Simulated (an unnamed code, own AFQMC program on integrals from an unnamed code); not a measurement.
# The selenium atom (triplet): quantum Monte Carlo beside coupled cluster, def2-SVP

Aim: compute the selenium atom (triplet) with auxiliary-field quantum Monte Carlo on the same integrals as coupled cluster, and set the energies side by side.

Method: def2-SVP, frozen cores; program: unnamed code, Gaussian basis, and an in-house AFQMC program on its integrals; all values are calculated.

To be run: Full CI; PBE (unrestricted); r2SCAN (unrestricted); PBE0 (unrestricted); B3LYP (unrestricted); wB97M-V (unrestricted); CCSD(T) on UHF; B2PLYP (unrestricted); Full CI; Full CI (quintet); CCSDT(Q) on UHF; CCSDTQ on UHF; Phaseless AFQMC, CISD trial on UHF; Phaseless AFQMC, single-determinant trial on UHF; Free-projection AFQMC, CISD trial on UHF.

## Step 1: The atom

A free atom, in its lowest state of this spin that the program finds. No spin-orbit coupling is included. The filled d shell of Se may be among the frozen orbitals whatever the setting's name suggests; the logs give the count.

1 atom, charge 0, spin multiplicity 3.

## Step 2: Full CI

Contents of in.yaml:

```yaml
crystal:
  periodic: [false, false, false]
  atoms:
    - {symbol: Se, position_ang: [0.000000, 0.000000, 0.000000]}
basis:
  gaussian: {orbitals: def2-SVP}
magnetization: {spin_polarized: false, initial_magnetization: 2}
correlation: {method: fci, electrons: outside_noble_gas}
```

Command:

```sh
> dft run in.yaml --threads 1 --pin off --events-out ev --progress --plain --max-ram 24576MiB --backend cuda --devices 0, --max-vram 18GiB
```

Standard output:

```text
Functional definition: HF
  name "HF"
  cite "Fock, Z. Phys. 61, 126 (1930) doi:10.1007/BF01340294"
  parent pbe
  exchange = exact_x
  correlation = 0
283 factors; integrals over basis functions are off by at most 4.8e-8 eV
mean field evaluation 1: about -65294.3369 eV, gradient 3.7e0 eV
mean field evaluation 2: about -65294.3370 eV, gradient 3.7e0 eV
mean field evaluation 4: about -65294.4269 eV, gradient 4.7e-1 eV
mean field evaluation 8: about -65294.4272 eV, gradient 1.3e-4 eV
mean field evaluation 16: about -65294.4272 eV, gradient 1.7e-4 eV
mean field evaluation 32: about -65294.4272 eV, gradient 3.3e-5 eV
mean field -65294.42722429 eV, -2399.5259423403 hartree, gradient 9.9e-7 eV, S^2 2.000000; 3 other end points of the search recorded, 0 dependent functions left out
14 core orbitals not correlated: weight in the atoms' cores, before any rotation towards them, 1.000 or more for the frozen orbitals, at most 0.000 for the correlated occupied ones
reference -65294.42722429 eV, -2399.5259423403 hartree; 4, 2 occupied and 14, 16 virtual orbitals, 283 factors
state -65297.02544121 eV, -2399.6214250511 hartree
Total energy: -65297.02544121 eV, -2399.6214250511 hartree
```

It took 8 s on 1 × NVIDIA H100 80GB HBM3 with 1 thread of AMD EPYC 7R13 (Zen 3), shared host; peak host memory 1.5 GiB.

From the report: 83,200 determinants, symmetry B3g.

## Step 3: PBE (unrestricted)

Contents of in.yaml:

```yaml
crystal:
  periodic: [false, false, false]
  atoms:
    - {symbol: Se, position_ang: [0.000000, 0.000000, 0.000000]}
basis:
  gaussian: {orbitals: def2-SVP}
magnetization: {spin_polarized: true, initial_magnetization: 2}
hamiltonian: {xc: {name: PBE}}
output: {orbitals: {seedname: orbitals}}
```

Command:

```sh
> dft run in.yaml --threads 1 --pin off --events-out ev --progress --plain --max-ram 8192MiB --backend cpu
```

Standard output:

```text
Functional definition: PBE
  name "PBE"
  cite "Perdew, Burke & Ernzerhof, Phys. Rev. Lett. 77, 3865 (1996) doi:10.1103/PhysRevLett.77.3865"
  parent pbe
  parameter kappa = 0.804
  parameter beta = 0.06672455060314922
  exchange = pbe_x(kappa = kappa, mu = beta*pi^2/3)
  correlation = pbe_c(beta = beta)
296 factors; their error is unknown
mean field evaluation 1: about -65329.9242 eV, gradient 5.6e0 eV
mean field evaluation 2: about -65329.9978 eV, gradient 3.2e0 eV
mean field evaluation 4: about -65330.0122 eV, gradient 1.3e-1 eV
mean field evaluation 8: about -65329.9172 eV, gradient 2.5e-3 eV
mean field evaluation 16: about -65329.9172 eV, gradient 3.9e-5 eV
mean field -65329.91722017 eV, -2400.8301756329 hartree, gradient 1.6e-5 eV, S^2 2.001568; 1 other end points of the search recorded, 0 dependent functions left out
reference -65329.91723760 eV, -2400.8301762735 hartree; 18, 16 occupied and 14, 16 virtual orbitals, 296 factors
Total energy: -65329.91723760 eV, -2400.8301762735 hartree
```

Wall time 0.51 s (1 thread of AMD EPYC 7R13 (Zen 3), shared host); peak memory 1.5 GiB.

From the report: ⟨S²⟩ of the determinant 2.002 (pure triplet: 2.00).

## Step 4: r2SCAN (unrestricted)

Changes to in.yaml since step 3:

```diff
@@ -7,3 +7,2 @@
 magnetization: {spin_polarized: true, initial_magnetization: 2}
-hamiltonian: {xc: {name: PBE}}
-output: {orbitals: {seedname: orbitals}}
+hamiltonian: {xc: {name: r2SCAN}}
```

The command is unchanged.

Standard output:

```text
Functional definition: r2SCAN
  name "r2SCAN"
  cite "Furness, Kaplan, Ning, Perdew & Sun, J. Phys. Chem. Lett. 11, 8208 (2020) doi:10.1021/acs.jpclett.0c02405"
  cite "Furness, Kaplan, Ning, Perdew & Sun, J. Phys. Chem. Lett. 11, 9248 (2020) doi:10.1021/acs.jpclett.0c03077"
  parent r2scan
  parameter k0 = 0.174
  parameter k1 = 0.065
  parameter a1 = 4.9479
  exchange = r2scan_x(k0 = k0, k1 = k1, a1 = a1)
  correlation = r2scan_c
296 factors; their error is unknown
mean field evaluation 1: about -65339.6732 eV, gradient 4.1e0 eV
mean field evaluation 2: about -65339.7454 eV, gradient 1.7e0 eV
mean field evaluation 4: about -65339.7508 eV, gradient 1.3e-1 eV
mean field evaluation 8: about -65339.6555 eV, gradient 4.8e-5 eV
mean field evaluation 16: about -65339.6555 eV, gradient 2.4e-5 eV
mean field -65339.65553029 eV, -2401.1880519291 hartree, gradient 5.0e-5 eV, S^2 2.003282; 1 other end points of the search recorded, 0 dependent functions left out
reference -65339.65553552 eV, -2401.1880521210 hartree; 18, 16 occupied and 14, 16 virtual orbitals, 296 factors
Total energy: -65339.65553552 eV, -2401.1880521210 hartree
```

It took 1.1 s on 1 thread of AMD EPYC 7R13 (Zen 3), shared host; peak memory 1.5 GiB.

From the report: ⟨S²⟩ of the determinant 2.003 (pure triplet: 2.00).

## Step 5: PBE0 (unrestricted)

Changes to in.yaml since step 4:

```diff
@@ -7,2 +7,3 @@
 magnetization: {spin_polarized: true, initial_magnetization: 2}
-hamiltonian: {xc: {name: r2SCAN}}
+hamiltonian: {xc: {name: PBE0}}
+output: {orbitals: {seedname: orbitals}}
```

Launched as before.

Standard output:

```text
Functional definition: PBE0
  name "PBE0"
  cite "Adamo & Barone, J. Chem. Phys. 110, 6158 (1999) doi:10.1063/1.478522"
  cite "Perdew, Burke & Ernzerhof, Phys. Rev. Lett. 77, 3865 (1996) doi:10.1103/PhysRevLett.77.3865"
  parent pbe
  parameter a = 0.25
  parameter kappa = 0.804
  parameter beta = 0.06672455060314922
  exchange = (1 - a)*pbe_x(kappa = kappa, mu = beta*pi^2/3) + a*exact_x
  correlation = pbe_c(beta = beta)
221 factors; integrals over basis functions are off by at most 1.3e-3 eV
mean field evaluation 1: about -65332.0611 eV, gradient 3.4e0 eV
mean field evaluation 2: about -65332.1127 eV, gradient 1.3e0 eV
mean field evaluation 4: about -65332.1159 eV, gradient 8.2e-2 eV
mean field evaluation 8: about -65332.1161 eV, gradient 5.6e-4 eV
mean field -65332.11613404 eV, -2400.9109842273 hartree, gradient 3.0e-5 eV, S^2 2.002387; 0 other end points of the search recorded, 0 dependent functions left out
reference -65332.11614706 eV, -2400.9109847056 hartree; 18, 16 occupied and 14, 16 virtual orbitals, 221 factors
Total energy: -65332.11614706 eV, -2400.9109847056 hartree
```

It took 0.43 s on 1 thread of AMD EPYC 7R13 (Zen 3), shared host; peak memory 1.5 GiB.

From the report: ⟨S²⟩ of the determinant 2.002 (pure triplet: 2.00).

## Step 6: B3LYP (unrestricted)

Changes to in.yaml since step 5:

```diff
@@ -7,3 +7,2 @@
 magnetization: {spin_polarized: true, initial_magnetization: 2}
-hamiltonian: {xc: {name: PBE0}}
-output: {orbitals: {seedname: orbitals}}
+hamiltonian: {xc: {name: B3LYP}}
```

Launched as before.

Standard output:

```text
Functional definition: B3LYP
  name "B3LYP"
  cite "Stephens, Devlin, Chabalowski & Frisch, J. Phys. Chem. 98, 11623 (1994) doi:10.1021/j100096a001"
  cite "Becke, Phys. Rev. A 38, 3098 (1988) doi:10.1103/PhysRevA.38.3098"
  cite "Lee, Yang & Parr, Phys. Rev. B 37, 785 (1988) doi:10.1103/PhysRevB.37.785"
  cite "Vosko, Wilk & Nusair, Can. J. Phys. 58, 1200 (1980) doi:10.1139/p80-159"
  parameter a0 = 0.2
  parameter ax = 0.72
  parameter ac = 0.81
  exchange = (1 - a0 - ax)*slater_x + ax*b88_x + a0*exact_x
  correlation = (1 - ac)*vwn_rpa_c + ac*lyp_c
221 factors; integrals over basis functions are off by at most 1.3e-3 eV
mean field evaluation 1: about -65340.7421 eV, gradient 4.2e0 eV
mean field evaluation 2: about -65340.7955 eV, gradient 1.9e0 eV
mean field evaluation 4: about -65340.8006 eV, gradient 1.0e-1 eV
mean field evaluation 8: about -65340.8009 eV, gradient 3.6e-4 eV
mean field evaluation 16: about -65340.8009 eV, gradient 4.5e-5 eV
mean field -65340.80087171 eV, -2401.2301424497 hartree, gradient 1.5e-5 eV, S^2 2.001648; 1 other end points of the search recorded, 0 dependent functions left out
reference -65340.80100220 eV, -2401.2301472451 hartree; 18, 16 occupied and 14, 16 virtual orbitals, 221 factors
Total energy: -65340.80100220 eV, -2401.2301472451 hartree
```

Run time: 0.64 s. Hardware: 1 thread of AMD EPYC 7R13 (Zen 3), shared host; peak memory 1.5 GiB.

From the report: ⟨S²⟩ of the determinant 2.002 (pure triplet: 2.00).

## Step 7: wB97M-V (unrestricted)

Changes to in.yaml since step 6:

```diff
@@ -7,2 +7,3 @@
 magnetization: {spin_polarized: true, initial_magnetization: 2}
-hamiltonian: {xc: {name: B3LYP}}
+hamiltonian: {xc: {name: wB97M-V}}
+output: {orbitals: {seedname: orbitals}}
```

The command is unchanged.

Standard output:

```text
Functional definition: wB97M-V
  name "wB97M-V"
  cite "Mardirossian & Head-Gordon, J. Chem. Phys. 144, 214110 (2016) doi:10.1063/1.4952647"
  cite "Becke, J. Chem. Phys. 107, 8554 (1997) doi:10.1063/1.475007"
  cite "Vydrov & Van Voorhis, J. Chem. Phys. 133, 244103 (2010) doi:10.1063/1.3521275"
  # Of w^i u^j: cxij and so on, Table III.
  parameter omega = 0.3/bohr
  parameter cx = 0.15
  parameter cx01 = 1.007
  parameter cx10 = 0.259
  parameter css00 = 0.443
  parameter css04 = -1.437
  parameter css10 = -4.535
  parameter css20 = -3.390
  parameter css43 = 4.278
  parameter cos00 = 1.000
  parameter cos10 = 1.358
  parameter cos20 = 2.924
  parameter cos21 = -8.812
  parameter cos60 = -1.390
  parameter cos61 = 9.142
  parameter b = 6.0
  parameter c = 0.01
  gx(w, u) = 1 - cx + cx01*u + cx10*w
  gss(w, u) = css00 + css04*u^4 + css10*w + css20*w^2 + css43*w^4*u^3
  gos(w, u) = cos00 + cos10*w + (cos20 + cos21*u)*w^2 + (cos60 + cos61*u)*w^6
  exchange = spin_sum(e_x_unif_sr(omega)*gx(b97_w, b97_u_x)) + cx*exact_x_sr(omega) + exact_x_lr(omega)
  correlation = spin_sum(e_c_pw_mod_same_spin*gss(b97_w, b97_u_same))
      + integral(e_c_pw_mod_opposite_spin*gos(b97_w_opposite, b97_u_opposite)) + vv10(b, c)
221 factors; integrals over basis functions are off by at most 1.3e-3 eV
51 factors; integrals over basis functions are off by at most 1.3e-5 eV
mean field evaluation 1: about -65336.2495 eV, gradient 3.5e0 eV
mean field evaluation 2: about -65336.2909 eV, gradient 1.8e0 eV
mean field evaluation 4: about -65336.2971 eV, gradient 3.6e-2 eV
mean field evaluation 8: about -65336.2978 eV, gradient 4.4e-4 eV
mean field -65336.29783803 eV, -2401.0646590144 hartree, gradient 8.7e-6 eV, S^2 2.001827; 0 other end points of the search recorded, 0 dependent functions left out
reference -65336.29785781 eV, -2401.0646597410 hartree; 18, 16 occupied and 14, 16 virtual orbitals, 221 factors
Total energy: -65336.29785781 eV, -2401.0646597410 hartree
```

Wall time 1.5 s (1 thread of AMD EPYC 7R13 (Zen 3), shared host); peak memory 1.5 GiB.

From the report: ⟨S²⟩ of the determinant 2.002 (pure triplet: 2.00).

## Step 8: CCSD(T) on UHF

Contents of in.yaml:

```yaml
crystal:
  periodic: [false, false, false]
  atoms:
    - {symbol: Se, position_ang: [0.000000, 0.000000, 0.000000]}
basis:
  gaussian: {orbitals: def2-SVP}
magnetization: {spin_polarized: true, initial_magnetization: 2}
correlation: {method: ccsd_t, electrons: outside_noble_gas, hamiltonian_folder: ham}
```

Command:

```sh
> dft run in.yaml --threads 1 --pin off --events-out ev --progress --plain --max-ram 24576MiB --backend cuda --devices 0, --max-vram 18GiB
```

Standard output:

```text
Functional definition: HF
  name "HF"
  cite "Fock, Z. Phys. 61, 126 (1930) doi:10.1007/BF01340294"
  parent pbe
  exchange = exact_x
  correlation = 0
221 factors; integrals over basis functions are off by at most 1.3e-3 eV
mean field evaluation 1: about -65294.3739 eV, gradient 4.0e0 eV
mean field evaluation 2: about -65294.3743 eV, gradient 4.0e0 eV
mean field evaluation 4: about -65294.5290 eV, gradient 3.7e-1 eV
mean field evaluation 8: about -65294.5303 eV, gradient 5.4e-4 eV
mean field evaluation 16: about -65294.5303 eV, gradient 3.4e-2 eV
mean field evaluation 32: about -65294.0666 eV, gradient 6.9e0 eV
mean field evaluation 64: about -65294.5301 eV, gradient 1.5e-1 eV
mean field -65294.53028612 eV, -2399.5297297928 hartree, gradient 2.1e-6 eV, S^2 2.006864; 4 other end points of the search recorded, 0 dependent functions left out
14 core orbitals not correlated: weight in the atoms' cores, before any rotation towards them, 1.000 or more for the frozen orbitals, at most 0.000 for the correlated occupied ones
reference -65294.53028612 eV, -2399.5297297928 hartree; 4, 2 occupied and 14, 16 virtual orbitals, 221 factors
second order -2.02347482 eV of doubles, -0.00000000 eV of singles
cycle   1  -2.36181300 eV  change   -3.4e-1 eV  update   3.8e-2
cycle   2  -2.45658242 eV  change   -9.5e-2 eV  update   1.2e-2
cycle   3  -2.46098765 eV  change   -4.4e-3 eV  update   2.1e-3
cycle   4  -2.46130905 eV  change   -3.2e-4 eV  update   2.7e-4
cycle   5  -2.46123261 eV  change    7.6e-5 eV  update   5.2e-5
cycle   6  -2.46126379 eV  change   -3.1e-5 eV  update   1.2e-5
cycle   7  -2.46125282 eV  change    1.1e-5 eV  update   2.5e-6
cycle   8  -2.46125531 eV  change   -2.5e-6 eV  update   4.2e-7
perturbative correction -0.03269161 eV, -0.0012013945 hartree
Total energy: -65297.02423304 eV, -2399.6213806516 hartree
```

Wall time 4.5 s (1 × NVIDIA H100 80GB HBM3 with 1 thread of AMD EPYC 7R13 (Zen 3), shared host); peak host memory 1.5 GiB.

From the report: ⟨S²⟩ of the determinant 2.007 (pure triplet: 2.00); correlation -2.4939 eV; T1 0.007; largest double amplitude 0.05.

This run also writes the integrals to the folder ham.

## Step 9: B2PLYP (unrestricted)

Contents of in.yaml:

```yaml
crystal:
  periodic: [false, false, false]
  atoms:
    - {symbol: Se, position_ang: [0.000000, 0.000000, 0.000000]}
basis:
  gaussian: {orbitals: def2-SVP}
magnetization: {spin_polarized: true, initial_magnetization: 2}
hamiltonian: {xc: {name: B2PLYP}}
correlation: {electrons: outside_noble_gas}
```

Command:

```sh
> dft run in.yaml --threads 1 --pin off --events-out ev --progress --plain --max-ram 8192MiB --backend cpu
```

Standard output:

```text
Functional definition: B2PLYP
  name "B2PLYP"
  cite "Grimme, J. Chem. Phys. 124, 034108 (2006) doi:10.1063/1.2148954"
  cite "Becke, Phys. Rev. A 38, 3098 (1988) doi:10.1103/PhysRevA.38.3098"
  cite "Lee, Yang & Parr, Phys. Rev. B 37, 785 (1988) doi:10.1103/PhysRevB.37.785"
  parameter a = 0.53
  parameter c = 0.27
  exchange = (1 - a)*b88_x + a*exact_x
  correlation = (1 - c)*lyp_c + c*(mp2_os + mp2_ss)
221 factors; integrals over basis functions are off by at most 1.3e-3 eV
mean field evaluation 1: about -65327.6548 eV, gradient 2.9e0 eV
mean field evaluation 2: about -65327.6551 eV, gradient 2.9e0 eV
mean field evaluation 4: about -65327.7157 eV, gradient 4.7e-1 eV
mean field evaluation 8: about -65327.7164 eV, gradient 9.0e-4 eV
mean field -65327.71638332 eV, -2400.7492963704 hartree, gradient 6.6e-6 eV, S^2 2.003150; 0 other end points of the search recorded, 0 dependent functions left out
14 core orbitals not correlated: weight in the atoms' cores, before any rotation towards them, 1.000 or more for the frozen orbitals, at most 0.000 for the correlated occupied ones
reference -65327.71646587 eV, -2400.7492994040 hartree; 4, 2 occupied and 14, 16 virtual orbitals, 221 factors
second order -2.50253983 eV of doubles, -0.00000000 eV of singles
Total energy: -65328.39215162 eV, -2400.7741303975 hartree
```

Wall time 0.55 s (1 thread of AMD EPYC 7R13 (Zen 3), shared host); peak memory 1.5 GiB.

From the report: ⟨S²⟩ of the determinant 2.003 (pure triplet: 2.00).

## Step 10: Full CI

Contents of in.yaml:

```yaml
hamiltonian:
  integrals:
    folder: ../ham
correlation: {method: fci}
```

Command:

```sh
> dft run in.yaml --threads 1 --pin off --events-out ev --progress --plain --max-ram 24576MiB --backend cuda --devices 0, --max-vram 18GiB
```

Standard output:

```text
Functional definition: HF
  name "HF"
  cite "Fock, Z. Phys. 61, 126 (1930) doi:10.1007/BF01340294"
  parent pbe
  exchange = exact_x
  correlation = 0
reference -65294.53028612 eV, -2399.5297297928 hartree; 4, 2 occupied and 14, 16 virtual orbitals, 221 factors
state -65297.03346318 eV, -2399.6217198531 hartree
Total energy: -65297.03346318 eV, -2399.6217198531 hartree
```

Wall time 4.8 s (1 × NVIDIA H100 80GB HBM3 with 1 thread of AMD EPYC 7R13 (Zen 3), shared host); peak host memory 1.5 GiB.

From the report: 58,540 determinants.

## Step 11: Full CI (quintet)

Contents of in.yaml:

```yaml
crystal:
  periodic: [false, false, false]
  atoms:
    - {symbol: Se, position_ang: [0.000000, 0.000000, 0.000000]}
basis:
  gaussian: {orbitals: def2-SVP}
magnetization: {spin_polarized: false, initial_magnetization: 4}
correlation: {method: fci, electrons: outside_noble_gas}
```

The command is unchanged.

Standard output:

```text
Functional definition: HF
  name "HF"
  cite "Fock, Z. Phys. 61, 126 (1930) doi:10.1007/BF01340294"
  parent pbe
  exchange = exact_x
  correlation = 0
283 factors; integrals over basis functions are off by at most 4.8e-8 eV
mean field evaluation 1: about -65283.6880 eV, gradient 5.5e0 eV
mean field evaluation 2: about -65283.8651 eV, gradient 5.2e0 eV
mean field evaluation 4: about -65284.1042 eV, gradient 6.4e-1 eV
mean field evaluation 8: about -65284.1052 eV, gradient 4.1e-5 eV
a density is far from that of the atoms, so the factors are made again for it
286 factors; integrals over basis functions are off by at most 4.8e-8 eV
mean field evaluation 16: about -65283.8651 eV, gradient 5.2e0 eV
mean field -65284.10523498 eV, -2399.1466162296 hartree, gradient 9.8e-6 eV, S^2 6.000000; 1 other end points of the search recorded, 0 dependent functions left out
mean field evaluation 32: about -65284.1286 eV, gradient 2.6e-4 eV
14 core orbitals not correlated: weight in the atoms' cores, before any rotation towards them, 1.000 or more for the frozen orbitals, at most 0.000 for the correlated occupied ones
reference -65284.10523498 eV, -2399.1466162296 hartree; 5, 1 occupied and 13, 17 virtual orbitals, 286 factors
state -65286.75922328 eV, -2399.2441485005 hartree
Total energy: -65286.75922328 eV, -2399.2441485005 hartree
```

Run time: 4.4 s. Hardware: 1 × NVIDIA H100 80GB HBM3 with 1 thread of AMD EPYC 7R13 (Zen 3), shared host; peak host memory 1.5 GiB.

From the report: 19,392 determinants, symmetry Au.

## Step 12: CCSDT(Q) on UHF

Contents of in.yaml:

```yaml
crystal:
  periodic: [false, false, false]
  atoms:
    - {symbol: Se, position_ang: [0.000000, 0.000000, 0.000000]}
basis:
  gaussian: {orbitals: def2-SVP}
magnetization: {spin_polarized: true, initial_magnetization: 2}
correlation: {method: ccsdt_q, electrons: outside_noble_gas}
```

Launched as before.

Standard output:

```text
Functional definition: HF
  name "HF"
  cite "Fock, Z. Phys. 61, 126 (1930) doi:10.1007/BF01340294"
  parent pbe
  exchange = exact_x
  correlation = 0
283 factors; integrals over basis functions are off by at most 4.8e-8 eV
mean field evaluation 1: about -65294.3736 eV, gradient 4.0e0 eV
mean field evaluation 2: about -65294.3743 eV, gradient 4.0e0 eV
mean field evaluation 4: about -65294.5290 eV, gradient 3.7e-1 eV
mean field evaluation 8: about -65294.5303 eV, gradient 7.7e-4 eV
mean field evaluation 16: about -65294.5303 eV, gradient 3.1e-2 eV
mean field evaluation 32: about -65294.0666 eV, gradient 6.9e0 eV
mean field evaluation 64: about -65294.5301 eV, gradient 1.5e-1 eV
mean field -65294.53028722 eV, -2399.5297298330 hartree, gradient 4.0e-6 eV, S^2 2.006864; 4 other end points of the search recorded, 0 dependent functions left out
14 core orbitals not correlated: weight in the atoms' cores, before any rotation towards them, 1.000 or more for the frozen orbitals, at most 0.000 for the correlated occupied ones
reference -65294.53028722 eV, -2399.5297298330 hartree; 4, 2 occupied and 14, 16 virtual orbitals, 283 factors
second order -2.02363546 eV of doubles, -0.00000000 eV of singles
cycle   1  -2.36195687 eV  change   -3.4e-1 eV  update   4.0e-2
cycle   2  -2.49330985 eV  change   -1.3e-1 eV  update   1.4e-2
cycle   3  -2.50075611 eV  change   -7.4e-3 eV  update   2.6e-3
cycle   4  -2.50046553 eV  change    2.9e-4 eV  update   5.3e-4
cycle   5  -2.50050727 eV  change   -4.2e-5 eV  update   1.3e-4
cycle   6  -2.50058188 eV  change   -7.5e-5 eV  update   3.2e-5
cycle   7  -2.50057088 eV  change    1.1e-5 eV  update   8.2e-6
cycle   8  -2.50056681 eV  change    4.1e-6 eV  update   2.1e-6
cycle   9  -2.50056756 eV  change   -7.5e-7 eV  update   5.5e-7
cycle  10  -2.50056739 eV  change    1.8e-7 eV  update   1.5e-7
perturbative correction -0.00223045 eV, -0.0000819676 hartree
Total energy: -65297.03308506 eV, -2399.6217059571 hartree
```

It took 3.2 s on 1 × NVIDIA H100 80GB HBM3 with 1 thread of AMD EPYC 7R13 (Zen 3), shared host; peak host memory 1.5 GiB.

From the report: ⟨S²⟩ of the determinant 2.007 (pure triplet: 2.00); correlation -2.5028 eV; T1 0.007; largest double amplitude 0.06.

(Part 1 of 2 ends here.)
